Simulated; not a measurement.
# Co2NiSe4: from the listed structure to its properties, part 2 of 2

The task, for Co2NiSe4: find the equilibrium cell.

DFT r2SCAN, scalar-relativistic, plane waves, PAW. Earlier steps stand in the parts before.

### Step 3. Full relaxation

input.yaml

```yaml
crystal:
  lattice:
    - [6.1129115603, -1.77194528, 0.0]
    - [6.1129115603, 1.77194528, 0.0]
    - [-2.9837682343, 0.0, 5.3413840134]
  atoms:
    - { symbol: Co, position: [0.25986448, 0.25986448, 0.27561865] }
    - { symbol: Co, position: [0.74013552, 0.74013552, 0.72438135] }
    - { symbol: Ni, position: [0.0, 0.0, 0.0], spin: 0.81 }
    - { symbol: Se, position: [0.12918035, 0.12918035, 0.46049716] }
    - { symbol: Se, position: [0.87081965, 0.87081965, 0.53950284] }
    - { symbol: Se, position: [0.36369462, 0.36369462, 0.02555858] }
    - { symbol: Se, position: [0.63630538, 0.63630538, 0.97444142] }
basis:
  ecutwfc: 500
kpoints:
  mp_grid: { grid: [10, 10, 8] }
hamiltonian:
  xc: r2scan
scf:
  occupations: { method: gaussian, width: 0.1 }
output:
  forces: true
  stress: true
  eigenvalues: true
  populations: true
magnetization:
  spin_polarized: true
relax:
  adjacent_minimum: "off"
  f_tol: 0.005
  max_steps: 80
  cell: { stress_tol: 0.05 }
```

On the command line:

```
$ dft run input.yaml --threads 2 --pin off --max-ram 5120MiB --backend cpu --events-out ev --progress --plain --runs-dir out
```

Output:

```text
Warning: RAYON_NUM_THREADS=2 ignored (pool sized by the plan → 2); use --threads N
Engine: dft, aarch64-unknown-linux-gnu
Pseudopotentials: kind: paw
Pseudopotential: Co, paw, valence charge 17, recommended cutoff 500 eV (meta_gga), Co.paw
Pseudopotential: Ni, paw, valence charge 18, recommended cutoff 500 eV (meta_gga), Ni.paw
Pseudopotential: Se, paw, valence charge 16, recommended cutoff 500 eV (meta_gga), Se.paw
Functional definition: r2SCAN
  parameter k0 = 0.174
  parameter k1 = 0.065
  parameter a1 = 4.9479
  exchange = r2scan_x(k0 = k0, k1 = k1, a1 = a1)
  correlation = r2scan_c
Crystal: 7 atoms, lattice volume = 115.713 Å³
Basis set: ecut = 500 eV, 2947 PW (Γ), exchange–correlation on 192×192×180 points (64 copies of the dense FFT grid, shifted against one another)
Bands: 71, of which v1, the nominal top of the filled ones, is band 58 counted from 1 (57 counted from 0)
Symmetry: 4 space group operations
Space group: C2/m (ITA 12), of the structure as read, at distance tolerance 4.9e-5 Å
Magnetic group: BNS 12.58 (UNI 65), of the structure as read, at distance tolerance 4.9e-5 Å
k-points: 227 of 800
Non-local potential: Co, projectors of the file, l = 0: 3, l = 1: 2, l = 2: 3, l = 3: 1
Non-local potential: Ni, projectors of the file, l = 0: 3, l = 1: 2, l = 2: 3, l = 3: 1
Non-local potential: Se, projectors of the file, l = 0: 2, l = 1: 2, l = 2: 3, l = 3: 1
PAW form: soft (Blöchl's): semilocal exchange-correlation on the pseudo side does not see the compensation charge
PAW frozen core: Co, regenerated for the run's functional (the file was generated under x = pbe(κ = 0.804, μ = 0.2195149727645171), c = pbe(β = 0.06672455060314922))
PAW frozen core: Ni, regenerated for the run's functional (the file was generated under x = pbe(κ = 0.804, μ = 0.2195149727645171), c = pbe(β = 0.06672455060314922))
PAW frozen core: Se, regenerated for the run's functional (the file was generated under x = pbe(κ = 0.804, μ = 0.2195149727645171), c = pbe(β = 0.06672455060314922))
PAW one-centre angular grid: Co, 590 points (default); XC on 160 Gauss nodes
PAW one-centre angular grid: Ni, 590 points (default); XC on 160 Gauss nodes
PAW one-centre angular grid: Se, 590 points (default); XC on 160 Gauss nodes
Initial density: superposition of atomic densities (chi_scale 0.1, normalization cell, long waves kept (reshape's long-wave potential 0.05 eV rms))
Starting moments: Σ|m| = 0.81 μB on 1 of 7 sites
Initial wavefunctions: pseudopotential atomic-orbital guess
Functional: x = r2scan, c = r2scan; τ floored in thin density (d = 2e-4 eV/Å³)
SCF iter   1: F=—  HF=-38016.692043 eV  |F-HF|=—  |Δ(HF+E_count)|=         —  Δρ=6.37e-2 (↑5.86e-2 ↓6.37e-2)  dr2=2.13e1  dr2_τ=4.28e-2  dr2_m=7.16e-2  M=0.883 μB ∫|m|=0.991 μB  β_m=1.00  ethr=3.10e-3  ⟨swp⟩=5.5  Hψ=109408  notcnv=0  defer=165
Mixer restart at iter 1: flushing history
preconditioner: auto → Kerker (q_TF=auto, 2.729 Å⁻¹)  [metal: Δε(μ)=0.006 eV  Ē_g=9.403 eV  σ=0.100 eV  W_gap=0.03  n_scr=38 (ndim 8)  ℏωp=24.9 eV  f_vac=0.017  D(μ)=4.65/eV (n_scr^D=38)]
spin=Collinear: Kerker preconditioning applied to the charge; magnetization (m = ρ↑ − ρ↓) channel mixes plain (no charge-response kernel on spin).
SCF iter   2: F=—  HF=-38020.370068 eV  |F-HF|=—  |Δ(HF+E_count)|=    3.68e0  Δρ=3.08e-2 (↑2.89e-2 ↓3.08e-2)  dr2=6.74e0  dr2_τ=2.80e-2  dr2_m=1.25e-2  M=0.865 μB ∫|m|=1.017 μB  β_m=1.00  ethr=3.10e-3  ⟨swp⟩=3.0  Hψ=67622  notcnv=0  defer=3502  κ⁻¹=1.0e0(r=1)
SCF iter   3: F=—  HF=-38022.399997 eV  |F-HF|=—  |Δ(HF+E_count)|=    2.03e0  Δρ=1.96e-2 (↑1.96e-2 ↓1.94e-2)  dr2=3.59e0  dr2_τ=8.37e-3  dr2_m=6.28e-4  M=0.885 μB ∫|m|=1.064 μB  β_m=1.00  ethr=3.10e-3  ⟨swp⟩=2.3  Hψ=42397  notcnv=0  defer=3557  κ⁻¹=5.6e-2(r=2)
SCF iter   4: F=—  HF=-38022.510028 eV  |F-HF|=—  |Δ(HF+E_count)|=   1.10e-1  Δρ=1.51e-2 (↑1.39e-2 ↓1.51e-2)  dr2=6.95e-1  dr2_τ=1.20e-2  dr2_m=7.86e-3  M=0.914 μB ∫|m|=1.110 μB  β_m=1.00  ethr=3.10e-3  ⟨swp⟩=2.8  Hψ=45906  notcnv=0  defer=3557  κ⁻¹=5.5e-3(r=3)
SCF iter   5: F=—  HF=-38022.535498 eV  |F-HF|=—  |Δ(HF+E_count)|=   2.55e-2  Δρ=1.13e-2 (↑1.13e-2 ↓1.12e-2)  dr2=4.69e-1  dr2_τ=3.84e-3  dr2_m=5.23e-3  M=0.898 μB ∫|m|=1.061 μB  β_m=1.00  ethr=5.99e-4  ⟨swp⟩=3.0  Hψ=67837  notcnv=0  defer=3604  κ⁻¹=1.8e-3(r=4)
SCF iter   6: F=—  HF=-38023.044924 eV  |F-HF|=—  |Δ(HF+E_count)|=   5.09e-1  Δρ=5.31e-3 (↑5.24e-3 ↓5.31e-3)  dr2=1.38e-1  dr2_τ=3.38e-4  dr2_m=1.81e-3  M=0.900 μB ∫|m|=1.048 μB  β_m=1.00  ethr=4.04e-4  ⟨swp⟩=2.1  Hψ=60454  notcnv=0  defer=3604  κ⁻¹=1.1e-3(r=5)
SCF iter   7: F=—  HF=-38023.036721 eV  |F-HF|=—  |Δ(HF+E_count)|=         —  Δρ=3.52e-3 (↑3.29e-3 ↓3.52e-3)  dr2=4.63e-2  dr2_τ=2.59e-4  dr2_m=3.77e-4  M=0.900 μB ∫|m|=1.041 μB  β_m=1.00  ethr=1.19e-4  ⟨swp⟩=2.0  Hψ=55272  notcnv=0  defer=3622
Mixer restart at iter 7: flushing history
SCF iter   8: F=—  HF=-38023.040468 eV  |F-HF|=—  |Δ(HF+E_count)|=   3.75e-3  Δρ=2.86e-3 (↑2.53e-3 ↓2.86e-3)  dr2=3.38e-2  dr2_τ=1.77e-4  dr2_m=1.35e-4  M=0.908 μB ∫|m|=1.050 μB  β_m=1.00  ethr=4.00e-5  ⟨swp⟩=2.0  Hψ=34280  notcnv=0  defer=3622  κ⁻¹=1.0e0(r=1)
SCF iter   9: F=—  HF=-38023.050738 eV  |F-HF|=—  |Δ(HF+E_count)|=   1.03e-2  Δρ=1.60e-3 (↑1.60e-3 ↓1.48e-3)  dr2=2.11e-2  dr2_τ=6.61e-5  dr2_m=3.51e-5  M=0.915 μB ∫|m|=1.058 μB  β_m=1.00  ethr=2.91e-5  ⟨swp⟩=2.0  Hψ=41948  notcnv=0  defer=3622  κ⁻¹=4.3e-2(r=2)
SCF iter  10: F=—  HF=-38023.053042 eV  |F-HF|=—  |Δ(HF+E_count)|=   2.30e-3  Δρ=1.25e-3 (↑1.22e-3 ↓1.25e-3)  dr2=1.66e-2  dr2_τ=5.23e-5  dr2_m=7.23e-6  M=0.913 μB ∫|m|=1.055 μB  β_m=1.00  ethr=1.82e-5  ⟨swp⟩=1.0  Hψ=32234  notcnv=0  defer=3622  κ⁻¹=2.6e-2(r=3)
SCF iter  11: F=—  HF=-38023.048043 eV  |F-HF|=—  |Δ(HF+E_count)|=   5.00e-3  Δρ=1.29e-3 (↑1.29e-3 ↓1.29e-3)  dr2=3.45e-3  dr2_τ=3.94e-5  dr2_m=2.06e-4  M=0.911 μB ∫|m|=1.050 μB  β_m=1.00  ethr=1.43e-5  ⟨swp⟩=2.0  Hψ=60616  notcnv=0  defer=3622  κ⁻¹=2.4e-3(r=4)
SCF iter  12: F=—  HF=-38023.050164 eV  |F-HF|=—  |Δ(HF+E_count)|=   2.12e-3  Δρ=9.02e-4 (↑8.34e-4 ↓9.02e-4)  dr2=1.58e-3  dr2_τ=5.45e-5  dr2_m=7.64e-6  M=0.916 μB ∫|m|=1.057 μB  β_m=1.00  ethr=2.98e-6  ⟨swp⟩=2.0  Hψ=32688  notcnv=0  defer=3622  κ⁻¹=1.2e-3(r=5)
SCF iter  13: F=—  HF=-38023.052887 eV  |F-HF|=—  |Δ(HF+E_count)|=   2.72e-3  Δρ=3.15e-4 (↑2.84e-4 ↓3.15e-4)  dr2=3.24e-4  dr2_τ=1.66e-6  dr2_m=2.44e-6  M=0.918 μB ∫|m|=1.058 μB  β_m=1.00  ethr=1.36e-6  ⟨swp⟩=2.0  Hψ=60301  notcnv=0  defer=3622  κ⁻¹=2.7e-4(r=6)
SCF iter  14: F=—  HF=-38023.053119 eV  |F-HF|=—  |Δ(HF+E_count)|=   2.32e-4  Δρ=2.19e-4 (↑1.76e-4 ↓2.19e-4)  dr2=1.41e-4  dr2_τ=8.69e-7  dr2_m=1.80e-6  M=0.918 μB ∫|m|=1.058 μB  β_m=1.00  ethr=2.79e-7  ⟨swp⟩=2.0  Hψ=58093  notcnv=0  defer=3622  κ⁻¹=2.4e-4(r=7)
SCF iter  15: F=—  HF=-38023.053214 eV  |F-HF|=—  |Δ(HF+E_count)|=   9.44e-5  Δρ=9.25e-5 (↑9.25e-5 ↓7.83e-5)  dr2=4.30e-5  dr2_τ=1.48e-7  dr2_m=3.40e-7  M=0.917 μB ∫|m|=1.056 μB  β_m=1.00  ethr=1.22e-7  ⟨swp⟩=2.0  Hψ=58551  notcnv=0  defer=3622  κ⁻¹=1.2e-4(r=8)
SCF iter  16: F=—  HF=-38023.053209 eV  |F-HF|=—  |Δ(HF+E_count)|=   4.46e-6  Δρ=7.67e-5 (↑6.49e-5 ↓7.67e-5)  dr2=1.06e-5  dr2_τ=1.47e-7  dr2_m=1.70e-7  M=0.917 μB ∫|m|=1.056 μB  β_m=1.00  ethr=3.71e-8  ⟨swp⟩=2.0  Hψ=58360  notcnv=0  defer=3622  κ⁻¹=2.3e-5(r=8)
SCF iter  17: F=—  HF=-38023.053221 eV  |F-HF|=—  |Δ(HF+E_count)|=   1.18e-5  Δρ=4.59e-5 (↑4.59e-5 ↓4.23e-5)  dr2=5.63e-6  dr2_τ=8.23e-8  dr2_m=1.72e-8  M=0.917 μB ∫|m|=1.057 μB  β_m=1.00  ethr=9.15e-9  ⟨swp⟩=2.0  Hψ=58577  notcnv=0  defer=3622  κ⁻¹=2.2e-5(r=8)
SCF iter  18: F=—  HF=-38023.053223 eV  |F-HF|=—  |Δ(HF+E_count)|=   1.42e-6  Δρ=2.51e-5 (↑1.88e-5 ↓2.51e-5)  dr2=2.20e-6  dr2_τ=5.14e-9  dr2_m=4.67e-8  M=0.917 μB ∫|m|=1.057 μB  β_m=1.00  ethr=4.86e-9  ⟨swp⟩=2.0  Hψ=58595  notcnv=0  defer=3622  κ⁻¹=2.7e-6(r=8)
SCF iter  19: F=—  HF=-38023.053223 eV  |F-HF|=—  |Δ(HF+E_count)|=   8.02e-7  Δρ=1.42e-5 (↑1.38e-5 ↓1.42e-5)  dr2=3.54e-7  dr2_τ=3.70e-9  dr2_m=1.72e-9  M=0.917 μB ∫|m|=1.057 μB  β_m=1.00  ethr=1.89e-9  ⟨swp⟩=2.0  Hψ=47092  notcnv=0  defer=3622  κ⁻¹=7.7e-5(r=8)
SCF iter  20: F=—  HF=-38023.053224 eV  |F-HF|=—  |Δ(HF+E_count)|=   6.66e-7  Δρ=8.13e-6 (↑7.30e-6 ↓8.13e-6)  dr2=1.22e-7  dr2_τ=8.37e-10  dr2_m=1.91e-9  M=0.917 μB ∫|m|=1.057 μB  β_m=1.00  ethr=3.05e-10  ⟨swp⟩=2.0  Hψ=58646  notcnv=0  defer=3622  κ⁻¹=5.5e-5(r=8)
SCF iter  21: F=—  HF=-38023.053224 eV  |F-HF|=—  |Δ(HF+E_count)|=   7.31e-9  Δρ=6.43e-6 (↑6.17e-6 ↓6.43e-6)  dr2=7.79e-8  dr2_τ=1.21e-9  dr2_m=4.10e-10  M=0.917 μB ∫|m|=1.057 μB  β_m=1.00  ethr=1.05e-10  ⟨swp⟩=2.0  Hψ=53587  notcnv=0  defer=3622  κ⁻¹=6.3e-5(r=8)
SCF iter  22: F=—  HF=-38023.053224 eV  |F-HF|=—  |Δ(HF+E_count)|=   2.33e-7  Δρ=3.21e-6 (↑3.12e-6 ↓3.21e-6)  dr2=3.22e-8  dr2_τ=2.15e-10  dr2_m=5.99e-10  M=0.917 μB ∫|m|=1.057 μB  β_m=1.00  ethr=6.72e-11  ⟨swp⟩=2.0  Hψ=58366  notcnv=0  defer=3622  κ⁻¹=5.5e-5(r=8)
SCF iter  23: F=-38023.053224 eV  HF=-38023.053224 eV  |F-HF|=2.52e-8  |Δ(HF+E_count)|=   4.41e-8  Δρ=3.50e-6 (↑2.68e-6 ↓3.50e-6)  dr2=3.67e-8  dr2_τ=2.19e-10  dr2_m=7.63e-10  M=0.917 μB ∫|m|=1.057 μB  ethr=2.78e-11  ⟨swp⟩=8.7  Hψ=140357  notcnv=0
SCF 1 converged in 23 iterations: F = -38023.053224 eV  dr2 = 3.67e-8
relax step   1: F+E_penalty+E_count = -38023.05322437 eV  Δ(F+E_penalty+E_count) = +0.000e0 eV  max|allowed force component| = 7.609e-2 eV/Å  Δτ_max = 0.0000 Å  P = +0.135 GPa  Ω = 115.713 Å³  (23 SCF iters, dr2 threshold 1.00e-7 eV, accepted)
[... 20 lines left out ...]
relax step   2: F+E_penalty+E_count = -38023.05367185 eV  Δ(F+E_penalty+E_count) = -4.475e-4 eV  max|allowed force component| = 2.595e-2 eV/Å  Δτ_max = 0.0050 Å  P = +0.045 GPa  Ω = 115.900 Å³  energy of the carried Pulay correction = -8.057e-5 eV  (11 SCF iters, dr2 threshold 3.62e-7 eV, accepted)
[... 16 lines left out ...]
relax step   3: F+E_penalty+E_count = -38023.05381568 eV  Δ(F+E_penalty+E_count) = -1.438e-4 eV  max|allowed force component| = 7.525e-3 eV/Å  Δτ_max = 0.0027 Å  P = -0.019 GPa  Ω = 115.986 Å³  energy of the carried Pulay correction = -1.175e-4 eV  (11 SCF iters, dr2 threshold 4.21e-8 eV, accepted)
[... 16 lines left out ...]
relax step   4: F+E_penalty+E_count = -38023.05384881 eV  Δ(F+E_penalty+E_count) = -3.312e-5 eV  max|allowed force component| = 1.072e-3 eV/Å  Δτ_max = 0.0007 Å  P = -0.001 GPa  Ω = 115.955 Å³  energy of the carried Pulay correction = -1.039e-4 eV  (11 SCF iters, dr2 threshold 6.32e-9 eV, accepted)
[... 17 lines left out ...]
relax step   5: F+E_penalty+E_count = -38023.05395521 eV  Δ(F+E_penalty+E_count) = -1.064e-4 eV  max|allowed force component| = 1.084e-3 eV/Å  Δτ_max = 0.0000 Å  P = +0.000 GPa  Ω = 115.955 Å³  stress off target by 1.66e-2 GPa  SCF on the basis re-selected at this cell (its energy is not comparable with the rows above)  (13 SCF iters)
basis re-selected at this cell: Δ(F+E_penalty+E_count) = -1.064e-4 eV, ΔP = +0.001 GPa vs the last step (what re-selecting the basis moved, of the pressure what is left beyond the Pulay correction that the steps carried, after the strain that the cell walked since its last selection, with what the two solves' SCF thresholds leave and, on support functions, any second-order correction that the steps lacked; it is no measure of the basis error at this ecutwfc). This SCF's stress stands 1.66e-2 GPa from its target on what of the cell is left free (relax.cell.stress_tol is 5.00e-2 GPa) and its largest allowed force component is 1.08e-3 eV/Å (relax.f_tol is 5.00e-3 eV/Å): within both
SCF converged after 13 iterations
Stability not checked: this state was not tested for a lower state beside it, because the mixer in use, unlike msr1, does not test its closes by its own steps (another_mixer; see scf.mixing.algorithm and scf.lower_state_search)
Magnetization: 0.9359 μB (58.4680 up, 57.5320 down)
Absolute magnetization: 1.0751 μB (∫|ρ↑−ρ↓|, with the PAW one-centre terms)
Spin contamination: 0.1057 ħ² per cell (⟨S²⟩ above its minimum at these occupations)
Per-site moments (μB) at R_I (Å): [(0.014834597386627279, 0.965098732413001), (0.014834597386627225, 0.965098732413001), (0.7625105147878161, 1.0184107679433339), (0.02231813330380682, 0.965098732413001), (0.022318133303806546, 0.965098732413001), (0.02763804504534139, 0.9975034545694406), (0.027638045045341356, 0.9975034545694399)]
Free energy (F): -38023.053955 eV
Harris-Foulkes:  -38023.053955 eV  (|F-HF|=0.00e0)
Internal energy: -38023.040741 eV  (E = F + TS)
E sigma→0 (E₀):  -38023.047348 eV
Entropy (-TS):   -0.013214 eV (-1.888 meV/atom)
Fermi energy:    12.831874 eV
--- Per-component energies (eV) ---
  E_band       = -2443.702323
  E_kinetic    = 1669.271825
  E_local      = -20410.352448  (includes V_loc(G=0)·N_el)
  E_nonlocal   = -806.340737
  E_hartree    = 9408.218824
  E_xc         = -786.329481
  E_vxc        = -997.294230  (∫ρ·V_xc dr)
  E_paw        = -12406.619539  (= ΣΔE_a)
  E_vpaw       = -773.134093  (= ΣTr[D̂ρ^β])
  E_aug_tail   = -0.000518  (compensation charges beyond the density's cutoff)
  E_vtau       = 57.710311  (kinetic-family band-sum trace: ∫τ·v_τ [+ j·A + Jᵃ·Aᵃ] dr)
  E_ewald      = -14682.939104
  E_core_change = -7.949562  (= ΣΔE_core)
  E_smearing   = -0.013214  (= −TS)
  E_closure    = 0.000000  (closes the sum)
  Σ components = -38023.053955   (vs F -38023.053955, Δ=0.00e0)
--- Forces (eV/Å), atoms counted from 1 ---
  atom   1  Co    -0.00096130     0.00000000     0.00048436
  atom   2  Co     0.00096130     0.00000000    -0.00048436
  atom   3  Ni     0.00000000     0.00000000     0.00000000
  atom   4  Se    -0.00108439     0.00000000     0.00002684
  atom   5  Se     0.00108439     0.00000000    -0.00002684
  atom   6  Se    -0.00000679     0.00000000    -0.00084457
  atom   7  Se     0.00000679     0.00000000     0.00084457
  max |Σ_I F_I| component: 2.17e-19 eV/Å
--- Stress (GPa, compression-positive) ---
        0.002550       0.000000      -0.009161
        0.000000       0.010488       0.000000
       -0.009165       0.000000      -0.012254
  P = ⅓ Tr σ = 0.0003 GPa (0.003 kbar)
--- Band table (eV; the first three rows and the last of 454) ---
  k-point 0 ↑: bands = ["-94.9364", "-85.4556", "-85.4553", "-53.9751", "-53.9652", "-53.6572", "-47.3481", "-47.3431", "-47.3428", "-47.3415", "-47.3166", "-47.3162", "-36.2580", "-36.2548", "-36.2547", "-36.2535", "-36.2260", "-36.2256", "-36.2241", "-36.2229", "-36.2139", "-36.2116", "-36.1961", "-36.1944", "-36.1879", "-36.1877", "-36.1869", "-36.1868", "-36.1625", "-36.1622", "-36.1600", "-36.1574", "-3.3121", "-1.1434", "-0.9360", "-0.7583", "5.4123", "5.7483", "6.6221", "8.1635", "8.3231", "9.0907", "9.1754", "9.4226", "9.4646", "10.0545", "10.3624", "10.4981", "11.0295", "11.1075", "11.1369", "11.3541", "11.4654", "11.5249", "12.1087", "12.1378", "12.5414", "12.5512", "13.1593", "14.1055", "14.6016", "14.9249", "14.9279", "17.4822", "17.6827", "17.8257", "19.1990", "20.3010", "20.5669", "20.8498", "21.0777"]
[... 3 lines left out ...]
--- Relaxed structure (4 steps of the walk, 4 accepted, 1 SCFs on fresh bases) ---
  F+E_penalty+E_count = -38023.05395521 eV   max|allowed force component| = 1.084e-3 eV/Å   (the final SCF, on the basis selected at the relaxed cell)
  cell:  # Å, volume = 115.9549 Å³
    - [6.123170536392556, -1.7729626004003736, 0.0019262988595746418]
    - [6.123170536392556, 1.7729626004003736, 0.0019262988595746418]
    - [-2.9870925593531914, 0.0, 5.339574435705978]
  atoms:
    - { symbol: Co, position: [0.2592731395359512, 0.2592731395359512, 0.2742825844795459] }
    - { symbol: Co, position: [0.7407268604640487, 0.7407268604640487, 0.7257174155204541] }
    - { symbol: Ni, position: [1.1755731335893679e-20, 1.1755731335893679e-20, 1.4498679017668616e-21] }
    - { symbol: Se, position: [0.1294801455122541, 0.1294801455122541, 0.4606073069071345] }
    - { symbol: Se, position: [0.8705198544877457, 0.8705198544877457, 0.5393926930928655] }
    - { symbol: Se, position: [0.3635720769493141, 0.3635720769493141, 0.025423893594380763] }
    - { symbol: Se, position: [0.6364279230506859, 0.6364279230506859, 0.9745761064056191] }
--- Löwdin populations: 7 sites ---
  site symbol       q [e]    m [muB]
     0     Co     16.4704     0.0115
     1     Co     16.4704     0.0115
     2     Ni     17.3388     0.7270
     3     Se     16.2237     0.0452
     4     Se     16.2237     0.0452
     5     Se     16.3501     0.0505
     6     Se     16.3501     0.0505
  spilling = 0.004939 (of n_electrons = 116.000000)
```

Wall time 24 min (2 threads of Arm Neoverse V2, shared host); peak memory 3.2 GiB.

Relaxation path:

```csv
step,energy from step 1 (eV/cell),largest force component (eV/Å),pressure (GPa),volume (Å³)
1,0.0000,0.0761,0.14,115.71
2,-0.0004,0.0260,0.05,115.90
3,-0.0006,0.0075,-0.02,115.99
4,-0.0006,0.0011,0.00,115.95
5,-0.0007,0.0011,0.00,115.95
```

Step 1 is the start. Step 5 repeats the geometry before it on a plane-wave basis chosen anew for that cell, so its energy need not be comparable with the rows above.

Lengths and angles in the start's conventional setting:

|  | before | after | change |
| --- | --- | --- | --- |
| a (Å) | 12.226 | 12.246 | +0.2 % |
| b (Å) | 3.544 | 3.546 | +0.1 % |
| c (Å) | 6.118 | 6.118 | 0.0 % |
| β (°) | 119.19 | 119.21 | 0.0 % |
| volume (Å³/atom) | 16.53 | 16.56 | +0.2 % |
| shortest distance (Å) | 2.335 | 2.340 | +0.2 % |
| space group (0.01 Å) | C2/m | C2/m | same |

The run keeps the 4 symmetry operations of the start, so it could not have lowered the symmetry.

Site by site:

| atom | moment in the atom's sphere (μB) | Löwdin electrons |
| --- | --- | --- |
| Co1 | 0.01 | 16.47 |
| Co2 | 0.01 | 16.47 |
| Ni3 | 0.76 | 17.34 |
| Se4 | 0.02 | 16.22 |
| Se5 | 0.02 | 16.22 |
| Se6 | 0.03 | 16.35 |
| Se7 | 0.03 | 16.35 |

The Löwdin counts miss 0.57 of the 116 electrons, which the atomic orbitals do not span, so they are no charges.

### Step 4. Outcome

The summary covers parts 1 to 2. Changes of volume or cell count from the first structure of part 1.

| quantity | value |
| --- | --- |
| relaxed cell (conventional) | a = 12.246 Å, b = 3.546 Å, c = 6.118 Å, α = 90.00°, β = 119.21°, γ = 90.00° |
| space group (0.01 Å) | C2/m (No. 12) |
| volume | 16.56 Å³/atom |
| formation energy (elements from runs with the same settings, not shown) | -0.31 eV/atom |
| total moment | 0.94 μB/cell |

**Reading.** The volume hardly moved (+0.2 %). Other magnetic orders or occupations could lie lower; they were not searched in full. The small moment in this metal comes from r2SCAN alone, which enlarges such moments; no other functional was run here.
